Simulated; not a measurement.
# ZrTiN2: what a guessed cell relaxes into, part 3 of 3

Where does this trial cell of ZrTiN2 go when cell and atoms are let free, and does the end survive a random kick?

DFT PBE, scalar-relativistic, plane waves, PAW. Earlier steps stand in the parts before.

## Step 7: Kicked and relaxed without symmetry

Atoms are moved at random (σ = 0.1 Å a coordinate) and the cell is strained at random (σ = 1.5 % a component).

Contents of input.yaml:

```yaml
crystal:
  lattice:
    - [-1.5104857259, 2.6700004129, 0.0014174378]
    - [-0.1636728685, -0.0916689999, 5.2582686492]
    - [4.5313513874, 2.6699393348, -0.1880636834]
  atoms:
    - { symbol: Zr, position: [1.0077915585, 0.5227342255, 0.3225981666] }
    - { symbol: Zr, position: [0.4977267095, 0.5113722771, 0.832483162] }
    - { symbol: Ti, position: [0.4878899358, 0.008609668, 0.1543011211] }
    - { symbol: Ti, position: [0.9622645704, 0.0176500979, 0.6568615118] }
    - { symbol: "N", position: [0.5303530158, 0.771021632, 0.5259003693] }
    - { symbol: "N", position: [-0.0257042439, 0.7398230503, 0.0103940213] }
    - { symbol: "N", position: [0.5379741031, 0.239133249, 0.4933305439] }
    - { symbol: "N", position: [0.0017043509, 0.1896558001, 0.004131104] }
basis:
  ecutwfc: 420
kpoints:
  mp_grid: { grid: [8, 4, 4] }
hamiltonian:
  xc: pbe
scf:
  occupations: { method: gaussian, width: 0.2 }
  lower_state_search: "off"
output:
  forces: true
  stress: true
  eigenvalues: true
relax:
  adjacent_minimum: "off"
  f_tol: 0.025
  max_steps: 60
  cell: { stress_tol: 0.25 }
```

Run with:

```console
$ dft run input.yaml --threads 1 --pin off --max-ram 2560MiB --backend cpu --events-out ev --progress --plain --runs-dir out
```

The log of the run:

```text
Warning: RAYON_NUM_THREADS=1 ignored (pool sized by the plan → 1); use --threads N
Engine: dft, x86_64-unknown-linux-gnu
Pseudopotentials: kind: paw
Pseudopotential: Zr, paw, valence charge 12, recommended cutoff 420 eV (normal), Zr.paw
Pseudopotential: Ti, paw, valence charge 12, recommended cutoff 420 eV (normal), Ti.paw
Pseudopotential: N, paw, valence charge 5, recommended cutoff 420 eV (normal), N.paw
Functional definition: PBE
  parameter kappa = 0.804
  parameter beta = 0.06672455060314922
  exchange = pbe_x(kappa = kappa, mu = beta*pi^2/3)
  correlation = pbe_c(beta = beta)
Crystal: 8 atoms, lattice volume = 84.716 Å³
Basis set: ecut = 420 eV, 1645 PW (Γ), exchange–correlation on 48×72×72 points (8 copies of the dense FFT grid, shifted against one another)
Bands: 42, of which v1, the nominal top of the filled ones, is band 34 counted from 1 (33 counted from 0)
Symmetry: 1 space group operations
Space group: P1 (ITA 1), of the structure as read, at distance tolerance 4.4e-5 Å
k-points: 68 of 128 (time reversal used)
Non-local potential: Zr, projectors of the file, l = 0: 3, l = 1: 2, l = 2: 2, l = 3: 2
Non-local potential: Ti, projectors of the file, l = 0: 3, l = 1: 2, l = 2: 3, l = 3: 1
Non-local potential: N, projectors of the file, l = 0: 2, l = 1: 2, l = 2: 1
PAW form: soft (Blöchl's): semilocal exchange-correlation on the pseudo side does not see the compensation charge
PAW one-centre angular grid: Zr, 590 points (default); XC on 64 Gauss nodes
PAW one-centre angular grid: Ti, 590 points (default); XC on 64 Gauss nodes
PAW one-centre angular grid: N, 110 points (default); XC on 64 Gauss nodes
Initial density: superposition of atomic densities (neutral atoms: chi_scale 0, normalization atom), corrected by the library's trained network
Initial wavefunctions: pseudopotential atomic-orbital guess
Functional: x = pbe(κ = 0.804, μ = 0.2195149727645171), c = pbe(β = 0.06672455060314922)
SCF iter   1: F=—  HF=-14914.274228 eV  |F-HF|=—  |Δ(HF+E_count)|=         —  Δρ=6.42e-3  dr2=5.89e-2  ethr=1.77e-3  ⟨swp⟩=4.2  Hψ=10622  notcnv=0
preconditioner: auto → Kerker (q_TF=auto, 2.630 Å⁻¹)  [metal: Δε(μ)=0.062 eV  Ē_g=8.486 eV  σ=0.200 eV  W_gap=0.17  n_scr=28 (ndim 8)  ℏωp=24.2 eV  f_vac=0.000  D(μ)=2.13/eV (n_scr^D=10)]
SCF iter   2: F=—  HF=-14914.270405 eV  |F-HF|=—  |Δ(HF+E_count)|=   3.82e-3  Δρ=3.48e-3  dr2=1.86e-2  ethr=8.66e-5  ⟨swp⟩=1.0  Hψ=3400  notcnv=0
SCF iter   3: F=—  HF=-14914.269428 eV  |F-HF|=—  |Δ(HF+E_count)|=   9.77e-4  Δρ=5.82e-4  dr2=5.21e-4  ethr=2.73e-5  ⟨swp⟩=2.1  Hψ=3023  notcnv=0
SCF iter   4: F=—  HF=-14914.269370 eV  |F-HF|=—  |Δ(HF+E_count)|=   5.75e-5  Δρ=2.05e-4  dr2=4.99e-5  ethr=7.66e-7  ⟨swp⟩=2.0  Hψ=3619  notcnv=0
SCF iter   5: F=—  HF=-14914.269341 eV  |F-HF|=—  |Δ(HF+E_count)|=   2.88e-5  Δρ=4.61e-5  dr2=3.84e-6  ethr=7.34e-8  ⟨swp⟩=2.0  Hψ=3732  notcnv=0
SCF iter   6: F=—  HF=-14914.269341 eV  |F-HF|=—  |Δ(HF+E_count)|=   5.73e-7  Δρ=1.39e-5  dr2=3.46e-7  ethr=5.64e-9  ⟨swp⟩=2.2  Hψ=3982  notcnv=0
SCF iter   7: F=-14914.269341 eV  HF=-14914.269341 eV  |F-HF|=2.40e-8  |Δ(HF+E_count)|=   6.01e-8  Δρ=4.39e-6  dr2=3.25e-8  ethr=1.47e-10  ⟨swp⟩=9.4  Hψ=10856  notcnv=0
SCF 1 converged in 7 iterations: F = -14914.269341 eV  dr2 = 3.25e-8
relax step   1: F+E_penalty+E_count = -14914.26934075 eV  Δ(F+E_penalty+E_count) = +0.000e0 eV  max|allowed force component| = 3.614e0 eV/Å  Δτ_max = 0.0000 Å  P = +16.200 GPa  Ω = 84.716 Å³  (7 SCF iters, dr2 threshold 1.00e-7 eV, accepted)
Crystal: 8 atoms, lattice volume = 87.481 Å³
Basis set: ecut = 420 eV, 1703 PW (Γ), exchange–correlation on 48×72×72 points (8 copies of the dense FFT grid, shifted against one another)
Initial density: handed on by an earlier stage of this run
Initial wavefunctions: those handed on with the density
iter 1 solved again at ethr=1.08e-3 eV; its pass at ethr=3.10e-3 eV (dr2=7.34e-1 eV) is discarded
SCF iter   1: F=—  HF=-14915.364659 eV  |F-HF|=—  |Δ(HF+E_count)|=         —  Δρ=2.19e-2  dr2=7.38e-1  ethr=1.08e-3  ⟨swp⟩=1.0  Hψ=14971  notcnv=0
preconditioner: auto → Kerker (q_TF=auto, 2.616 Å⁻¹)  [metal: Δε(μ)=0.017 eV  Ē_g=8.227 eV  σ=0.200 eV  W_gap=0.05  n_scr=28 (ndim 8)  ℏωp=23.8 eV  f_vac=0.000  D(μ)=2.02/eV (n_scr^D=8)]
SCF iter   2: F=—  HF=-14915.273867 eV  |F-HF|=—  |Δ(HF+E_count)|=   9.08e-2  Δρ=1.09e-2  dr2=2.31e-1  ethr=1.08e-3  ⟨swp⟩=1.4  Hψ=2890  notcnv=0
SCF iter   3: F=—  HF=-14915.228400 eV  |F-HF|=—  |Δ(HF+E_count)|=   4.55e-2  Δρ=2.66e-3  dr2=2.31e-2  ethr=3.39e-4  ⟨swp⟩=2.5  Hψ=3938  notcnv=0
SCF iter   4: F=—  HF=-14915.223317 eV  |F-HF|=—  |Δ(HF+E_count)|=   5.08e-3  Δρ=9.02e-4  dr2=1.53e-3  ethr=3.40e-5  ⟨swp⟩=2.1  Hψ=3797  notcnv=0
SCF iter   5: F=—  HF=-14915.222967 eV  |F-HF|=—  |Δ(HF+E_count)|=   3.51e-4  Δρ=2.42e-4  dr2=1.05e-4  ethr=2.24e-6  ⟨swp⟩=2.0  Hψ=3787  notcnv=0
SCF iter   6: F=—  HF=-14915.222992 eV  |F-HF|=—  |Δ(HF+E_count)|=   2.56e-5  Δρ=8.76e-5  dr2=7.99e-6  ethr=1.55e-7  ⟨swp⟩=2.0  Hψ=3704  notcnv=0
SCF iter   7: F=-14915.222990 eV  HF=-14915.222991 eV  |F-HF|=5.07e-7  |Δ(HF+E_count)|=   1.46e-6  Δρ=2.36e-5  dr2=7.86e-7  ethr=1.18e-9  ⟨swp⟩=7.2  Hψ=14041  notcnv=0
SCF 2 converged in 7 iterations: F = -14915.222990 eV  dr2 = 7.86e-7
relax step   2: F+E_penalty+E_count = -14915.22299018 eV  Δ(F+E_penalty+E_count) = -9.536e-1 eV  max|allowed force component| = 1.388e0 eV/Å  Δτ_max = 0.1542 Å  P = +2.620 GPa  Ω = 87.481 Å³  energy of the carried Pulay correction = -7.621e-3 eV  (7 SCF iters, dr2 threshold 8.00e-7 eV, accepted)
Crystal: 8 atoms, lattice volume = 86.883 Å³
Basis set: ecut = 420 eV, 1701 PW (Γ), exchange–correlation on 48×72×72 points (8 copies of the dense FFT grid, shifted against one another)
iter 1 solved again at ethr=5.38e-4 eV; its pass at ethr=3.10e-3 eV (dr2=3.66e-1 eV) is discarded
SCF iter   1: F=—  HF=-14915.849559 eV  |F-HF|=—  |Δ(HF+E_count)|=         —  Δρ=1.79e-2  dr2=3.72e-1  ethr=5.38e-4  ⟨swp⟩=1.0  Hψ=14995  notcnv=0
preconditioner: auto → Kerker (q_TF=auto, 2.619 Å⁻¹)  [metal: Δε(μ)=0.019 eV  Ē_g=8.310 eV  σ=0.200 eV  W_gap=0.05  n_scr=22 (ndim 8)  ℏωp=23.9 eV  f_vac=0.000  D(μ)=2.87/eV (n_scr^D=22)]
SCF iter   2: F=—  HF=-14915.793048 eV  |F-HF|=—  |Δ(HF+E_count)|=   5.65e-2  Δρ=1.02e-2  dr2=1.31e-1  ethr=5.38e-4  ⟨swp⟩=1.0  Hψ=2856  notcnv=0
SCF iter   3: F=—  HF=-14915.761290 eV  |F-HF|=—  |Δ(HF+E_count)|=   3.18e-2  Δρ=2.06e-3  dr2=7.33e-3  ethr=1.92e-4  ⟨swp⟩=2.1  Hψ=3764  notcnv=0
SCF iter   4: F=—  HF=-14915.759998 eV  |F-HF|=—  |Δ(HF+E_count)|=   1.29e-3  Δρ=6.85e-4  dr2=7.66e-4  ethr=1.08e-5  ⟨swp⟩=2.1  Hψ=3650  notcnv=0
SCF iter   5: F=—  HF=-14915.759974 eV  |F-HF|=—  |Δ(HF+E_count)|=   2.40e-5  Δρ=1.79e-4  dr2=7.93e-5  ethr=1.13e-6  ⟨swp⟩=2.1  Hψ=3931  notcnv=0
SCF iter   6: F=—  HF=-14915.759959 eV  |F-HF|=—  |Δ(HF+E_count)|=   1.51e-5  Δρ=6.08e-5  dr2=5.14e-6  ethr=1.17e-7  ⟨swp⟩=2.1  Hψ=3798  notcnv=0
SCF iter   7: F=-14915.759957 eV  HF=-14915.759958 eV  |F-HF|=2.20e-7  |Δ(HF+E_count)|=   1.28e-6  Δρ=1.69e-5  dr2=3.61e-7  ethr=1.18e-9  ⟨swp⟩=7.4  Hψ=12639  notcnv=0
SCF 3 converged in 7 iterations: F = -14915.759957 eV  dr2 = 3.61e-7
relax step   3: F+E_penalty+E_count = -14915.75995738 eV  Δ(F+E_penalty+E_count) = -5.370e-1 eV  max|allowed force component| = 5.440e-2 eV/Å  Δτ_max = 0.1398 Å  P = +0.406 GPa  Ω = 86.883 Å³  energy of the carried Pulay correction = -5.994e-3 eV  (7 SCF iters, dr2 threshold 8.00e-7 eV, accepted)
[... 13 lines left out ...]
relax step   4: F+E_penalty+E_count = -14915.76514536 eV  Δ(F+E_penalty+E_count) = -5.188e-3 eV  max|allowed force component| = 5.606e-2 eV/Å  Δτ_max = 0.0045 Å  P = -0.086 GPa  Ω = 87.023 Å³  energy of the carried Pulay correction = -6.377e-3 eV  (6 SCF iters, dr2 threshold 8.00e-7 eV, accepted)
[... 13 lines left out ...]
relax step   5: F+E_penalty+E_count = -14915.76667563 eV  Δ(F+E_penalty+E_count) = -1.530e-3 eV  max|allowed force component| = 4.210e-2 eV/Å  Δτ_max = 0.0055 Å  P = -0.101 GPa  Ω = 86.991 Å³  energy of the carried Pulay correction = -6.288e-3 eV  (6 SCF iters, dr2 threshold 8.00e-7 eV, accepted)
[... 11 lines left out ...]
relax step   6: F+E_penalty+E_count = -14915.76696390 eV  Δ(F+E_penalty+E_count) = -2.883e-4 eV  max|allowed force component| = 3.837e-3 eV/Å  Δτ_max = 0.0019 Å  P = +0.026 GPa  Ω = 86.957 Å³  energy of the carried Pulay correction = -6.197e-3 eV  (6 SCF iters, dr2 threshold 1.11e-7 eV, accepted)
[... 12 lines left out ...]
relax step   7: F+E_penalty+E_count = -14915.77813634 eV  Δ(F+E_penalty+E_count) = -1.117e-2 eV  max|allowed force component| = 4.120e-3 eV/Å  Δτ_max = 0.0000 Å  P = +0.178 GPa  Ω = 86.957 Å³  stress off target by 4.37e-1 GPa  SCF on the basis re-selected at this cell (its energy is not comparable with the rows above)  (6 SCF iters)
[... 14 lines left out ...]
relax step   8: F+E_penalty+E_count = -14915.77813347 eV  Δ(F+E_penalty+E_count) = +2.876e-6 eV  max|allowed force component| = 1.482e-2 eV/Å  Δτ_max = 0.0022 Å  P = -0.004 GPa  Ω = 87.020 Å³  energy of the carried Pulay correction = -1.617e-4 eV  (6 SCF iters, dr2 threshold 4.77e-7 eV, accepted)
iter 1 solved again at ethr=2.16e-8 eV; its pass at ethr=3.10e-3 eV (dr2=1.47e-5 eV) is discarded
SCF iter   1: F=—  HF=-14915.778253 eV  |F-HF|=—  |Δ(HF+E_count)|=         —  Δρ=4.71e-5  dr2=5.17e-8  ethr=2.16e-8  ⟨swp⟩=4.1  Hψ=19630  notcnv=0
preconditioner: auto → Kerker (q_TF=auto, 2.618 Å⁻¹)  [metal: Δε(μ)=0.028 eV  Ē_g=8.297 eV  σ=0.200 eV  W_gap=0.08  n_scr=22 (ndim 8)  ℏωp=23.9 eV  f_vac=0.000  D(μ)=3.12/eV (n_scr^D=22)]
SCF iter   2: F=—  HF=-14915.778405 eV  |F-HF|=—  |Δ(HF+E_count)|=   1.52e-4  Δρ=2.39e-5  dr2=1.29e-8  ethr=7.61e-11  ⟨swp⟩=2.1  Hψ=5186  notcnv=0
iter 3 did not close the SCF: its close was put off for the readings that it lacked (scf_convergence_deferred on its scf_iter line)
SCF iter   3: F=-14915.778406 eV  HF=-14915.778406 eV  |F-HF|=1.31e-8  |Δ(HF+E_count)|=   1.52e-6  Δρ=2.32e-6  dr2=2.69e-10  ethr=1.90e-11  ⟨swp⟩=2.1  Hψ=4103  notcnv=0
iter 4 did not close the SCF: its close was put off for the readings that it lacked (scf_convergence_deferred on its scf_iter line)
SCF iter   4: F=-14915.778406 eV  HF=-14915.778406 eV  |F-HF|=2.00e-11  |Δ(HF+E_count)|=   1.32e-8  Δρ=2.79e-7  dr2=3.33e-11  ethr=1.00e-12  ⟨swp⟩=1.0  Hψ=2856  notcnv=0
iter 5 did not close the SCF: its close was put off for the readings that it lacked (scf_convergence_deferred on its scf_iter line)
SCF iter   5: F=-14915.778406 eV  HF=-14915.778406 eV  |F-HF|=3.64e-12  |Δ(HF+E_count)|=  3.64e-11  Δρ=6.07e-8  dr2=2.73e-12  ethr=1.00e-12  ⟨swp⟩=1.0  Hψ=2856  notcnv=0
iter 6 did not close the SCF: its close was put off for the readings that it lacked (scf_convergence_deferred on its scf_iter line)
SCF iter   6: F=-14915.778406 eV  HF=-14915.778406 eV  |F-HF|=3.64e-12  |Δ(HF+E_count)|=    0.00e0  Δρ=1.22e-8  dr2=1.38e-13  ethr=1.00e-12  ⟨swp⟩=1.0  Hψ=2856  notcnv=0
SCF iter   7: F=-14915.778406 eV  HF=-14915.778406 eV  |F-HF|=3.64e-12  |Δ(HF+E_count)|=  3.64e-12  Δρ=6.82e-9  dr2=2.39e-14  ethr=1.00e-12  ⟨swp⟩=1.1  Hψ=6023  notcnv=0
SCF 9 converged in 7 iterations: F = -14915.778406 eV  dr2 = 2.39e-14
relax step   9: F+E_penalty+E_count = -14915.77840632 eV  Δ(F+E_penalty+E_count) = -2.729e-4 eV  max|allowed force component| = 1.486e-2 eV/Å  Δτ_max = 0.0000 Å  P = -0.004 GPa  Ω = 87.020 Å³  stress off target by 1.84e-2 GPa  SCF on the basis re-selected at this cell (its energy is not comparable with the rows above)  (7 SCF iters)
basis re-selected at this cell: Δ(F+E_penalty+E_count) = -2.729e-4 eV, ΔP = +0.001 GPa vs the last step (what re-selecting the basis moved, of the pressure what is left beyond the Pulay correction that the steps carried, after the strain that the cell walked since its last selection, with what the two solves' SCF thresholds leave and, on support functions, any second-order correction that the steps lacked; it is no measure of the basis error at this ecutwfc). This SCF's stress stands 1.84e-2 GPa from its target on what of the cell is left free (relax.cell.stress_tol is 2.50e-1 GPa) and its largest allowed force component is 1.49e-2 eV/Å (relax.f_tol is 2.50e-2 eV/Å): within both
SCF converged after 7 iterations
Free energy (F): -14915.778406 eV
Harris-Foulkes:  -14915.778406 eV  (|F-HF|=3.64e-12)
Internal energy: -14915.715916 eV  (E = F + TS)
E sigma→0 (E₀):  -14915.747161 eV
Entropy (-TS):   -0.062490 eV (-7.811 meV/atom)
Fermi energy:    16.824757 eV
--- Per-component energies (eV) ---
  E_band       = -243.313355
  E_kinetic    = 1746.783229
  E_local      = -2897.129199  (includes V_loc(G=0)·N_el)
  E_nonlocal   = 348.982848
  E_hartree    = 1037.488489
  E_xc         = -767.752751
  E_vxc        = -943.856333  (∫ρ·V_xc dr)
  E_paw        = -8508.341420  (= ΣΔE_a)
  E_vpaw       = -573.071534  (= ΣTr[D̂ρ^β])
  E_aug_tail   = 0.000654  (compensation charges beyond the density's cutoff)
  E_ewald      = -5875.747766
  E_smearing   = -0.062490  (= −TS)
  E_closure    = -0.000000  (closes the sum)
  Σ components = -14915.778406   (vs F -14915.778406, Δ=0.00e0)
--- Forces (eV/Å), atoms counted from 1 ---
  atom   1  Zr     0.01485992     0.00420987    -0.00037086
  atom   2  Zr     0.01480868     0.00432391    -0.00003415
  atom   3  Ti    -0.01020549    -0.00361594    -0.00019928
  atom   4  Ti    -0.00979344    -0.00335199    -0.00032380
  atom   5  N     -0.00380116    -0.00072945     0.00004376
  atom   6  N     -0.00330071    -0.00067491     0.00034811
  atom   7  N     -0.00136235    -0.00019280     0.00043746
  atom   8  N     -0.00120528     0.00003141     0.00009875
  max |Σ_I F_I| component: 1.78e-7 eV/Å
--- Stress (GPa, compression-positive) ---
        0.007457       0.013910       0.006418
        0.013910      -0.007321      -0.001103
        0.006418      -0.001103      -0.010868
  P = ⅓ Tr σ = -0.0036 GPa (-0.036 kbar)
--- Band table (eV; the first three rows and the last of 68) ---
  k-point 0: bands = ["-40.6765", "-40.6302", "-32.2216", "-32.0495", "-17.1122", "-17.0348", "-16.9446", "-16.8285", "-16.7490", "-16.7486", "-11.0479", "-10.5625", "-10.2454", "-10.0247", "-9.7521", "-9.7500", "0.5684", "2.2254", "2.3762", "3.1519", "9.3367", "9.6911", "11.3877", "11.4733", "12.0342", "12.6886", "12.6964", "13.8382", "13.8721", "14.0381", "14.5663", "14.9517", "15.7720", "16.2045", "17.1775", "17.1834", "17.9179", "17.9305", "18.5161", "18.7830", "19.0846", "19.2298"]
  k-point 1: bands = ["-40.6697", "-40.6370", "-32.1968", "-32.0752", "-17.0603", "-17.0216", "-16.9578", "-16.8169", "-16.8035", "-16.7604", "-10.8742", "-10.5183", "-10.2942", "-9.9855", "-9.9607", "-9.7913", "0.8141", "1.9821", "2.4926", "3.0408", "9.6561", "9.9184", "11.2843", "11.7489", "12.0968", "12.2302", "12.8831", "13.4318", "13.4845", "13.8372", "14.7018", "14.9824", "15.3675", "16.1750", "16.6005", "17.5285", "18.3299", "18.3591", "18.8143", "19.0932", "19.2466", "19.3048"]
  k-point 2: bands = ["-40.6534", "-40.6534", "-32.1365", "-32.1364", "-16.9897", "-16.9897", "-16.9332", "-16.9331", "-16.7887", "-16.7887", "-10.4347", "-10.4346", "-10.4085", "-10.4085", "-9.8895", "-9.8895", "1.3991", "1.3992", "2.7693", "2.7693", "10.1994", "10.1994", "11.2280", "11.2280", "12.5073", "12.5075", "12.7747", "12.7748", "13.3568", "13.3568", "15.0874", "15.0874", "15.1729", "15.1730", "17.4779", "17.4780", "18.3909", "18.3909", "18.9979", "18.9980", "19.5186", "19.5187"]
  k-point 67: bands = ["-40.6302", "-40.6302", "-32.0496", "-32.0496", "-17.1140", "-17.1139", "-16.9464", "-16.9464", "-16.8285", "-16.8284", "-11.0379", "-11.0377", "-10.2412", "-10.2411", "-10.0278", "-10.0277", "1.9335", "1.9342", "2.6131", "2.6136", "10.8065", "10.8077", "11.0788", "11.0791", "11.8827", "11.8834", "12.1589", "12.1596", "12.7203", "12.7213", "13.0984", "13.0990", "16.5704", "16.5710", "17.1825", "17.1847", "19.0054", "19.0054", "19.2757", "19.2759", "20.1107", "20.1112"]
--- Relaxed structure (7 steps of the walk, 7 accepted, 2 SCFs on fresh bases) ---
  F+E_penalty+E_count = -14915.77840632 eV   max|allowed force component| = 1.486e-2 eV/Å   (the final SCF, on the basis selected at the relaxed cell)
  cell:  # Å, volume = 87.0197 Å³
    - [-1.5364027660165258, 2.6611040332665574, 0.00010241996074361018]
    - [-0.00012666313605450008, 0.00012438226192784674, 5.320748920887395]
    - [4.609404430523026, 2.6612080288304085, -0.0004748290758427587]
  atoms:
    - { symbol: Zr, position: [1.0001145534168006, 0.5000047177620482, 0.33264262953313084] }
    - { symbol: Zr, position: [0.5001118455883032, 0.49999777846738297, 0.8326435611689011] }
    - { symbol: Ti, position: [0.4999208227104751, 3.1337629718015426e-6, 0.16723523167310994] }
    - { symbol: Ti, position: [0.9999195938652172, 4.465175284583017e-6, 0.6672295939131045] }
    - { symbol: N, position: [0.49996454704881244, 0.7625516146409962, 0.5000924372565854] }
    - { symbol: N, position: [-2.9783817606198147e-5, 0.7625489496520078, 8.447751333051618e-5] }
    - { symbol: N, position: [0.5000010316440292, 0.23744384584156086, 0.5000365416487235] }
    - { symbol: N, position: [-2.610356030579244e-6, 0.23744549459774836, 3.552729311414863e-5] }
```

Wall time 3.9 min (1 thread of Intel Xeon Platinum 8259CL at 2.50GHz (Skylake/Cascade Lake), shared host); peak memory 0.54 GiB.

Relaxation path:

| step | E - E(step 1) (eV/cell) | largest force component (eV/Å) | pressure (GPa) | volume (Å³) |
| --- | --- | --- | --- | --- |
| 1 | 0.0000 | 3.6143 | 16.20 | 84.72 |
| 2 | -0.9536 | 1.3883 | 2.62 | 87.48 |
| 3 | -1.4906 | 0.0544 | 0.41 | 86.88 |
| 4 | -1.4958 | 0.0561 | -0.09 | 87.02 |
| 5 | -1.4973 | 0.0421 | -0.10 | 86.99 |
| 6 | -1.4976 | 0.0038 | 0.03 | 86.96 |
| 7 | -1.5088 | 0.0041 | 0.18 | 86.96 |
| 8 | -1.5088 | 0.0148 | 0.00 | 87.02 |
| 9 | -1.5091 | 0.0149 | 0.00 | 87.02 |

Step 1 is the start. Steps 7, 9 each repeat the geometry before them on a plane-wave basis chosen anew, so the energy can jump there without any move.

|  | before | after | change |
| --- | --- | --- | --- |
| a (Å) | 3.068 | 3.073 | +0.2 % |
| b (Å) | 5.262 | 5.321 | +1.1 % |
| c (Å) | 5.263 | 5.322 | +1.1 % |
| α (°) | 94.09 | 90.01 | -4.3 % |
| β (°) | 88.99 | 90.00 | +1.1 % |
| γ (°) | 89.96 | 90.00 | 0.0 % |
| volume (Å³/atom) | 10.59 | 10.88 | +2.7 % |
| shortest distance (Å) | 1.955 | 2.176 | +11.3 % |
| space group (0.01 Å) | P1 | Amm2 | changed |

Change from the reference: -0.1 meV/atom, +0.0 % in volume. At a tolerance of 0.1 Å, which suits this loose relaxation, its space group is P-6m2.

## Step 8: Outcome

This closing draws on all 3 parts. Changes of volume or cell count from the first structure of part 1.

| quantity | value |
| --- | --- |
| symmetry at the end (tolerance 0.05 Å) | space group P-6m2 (No. 187) |
| conventional cell | a = 3.075 Å, b = 3.075 Å, c = 5.312 Å, α = 90.00°, β = 90.00°, γ = 120.00° |
| volume | 10.88 Å³/atom |
| energy over the elements (uncorrected; H, N, O, F and Cl as molecules) | -1.59 eV/atom |
| gap on the mesh | none (metal) |

**Reading.** The symmetry goes from space group P3m1 (No. 156) to space group P-6m2 (No. 187), and the volume per atom shrinks by 15.9 % from the first guess. It lies below the elements, which doesn't yet make it stable: competing phases were not computed in this session. The kicked cell came back to the same energy, so the end is stable against the distortions that fit this cell and this draw; modes that don't fit the cell aren't tested. Other magnetic orders were not searched.
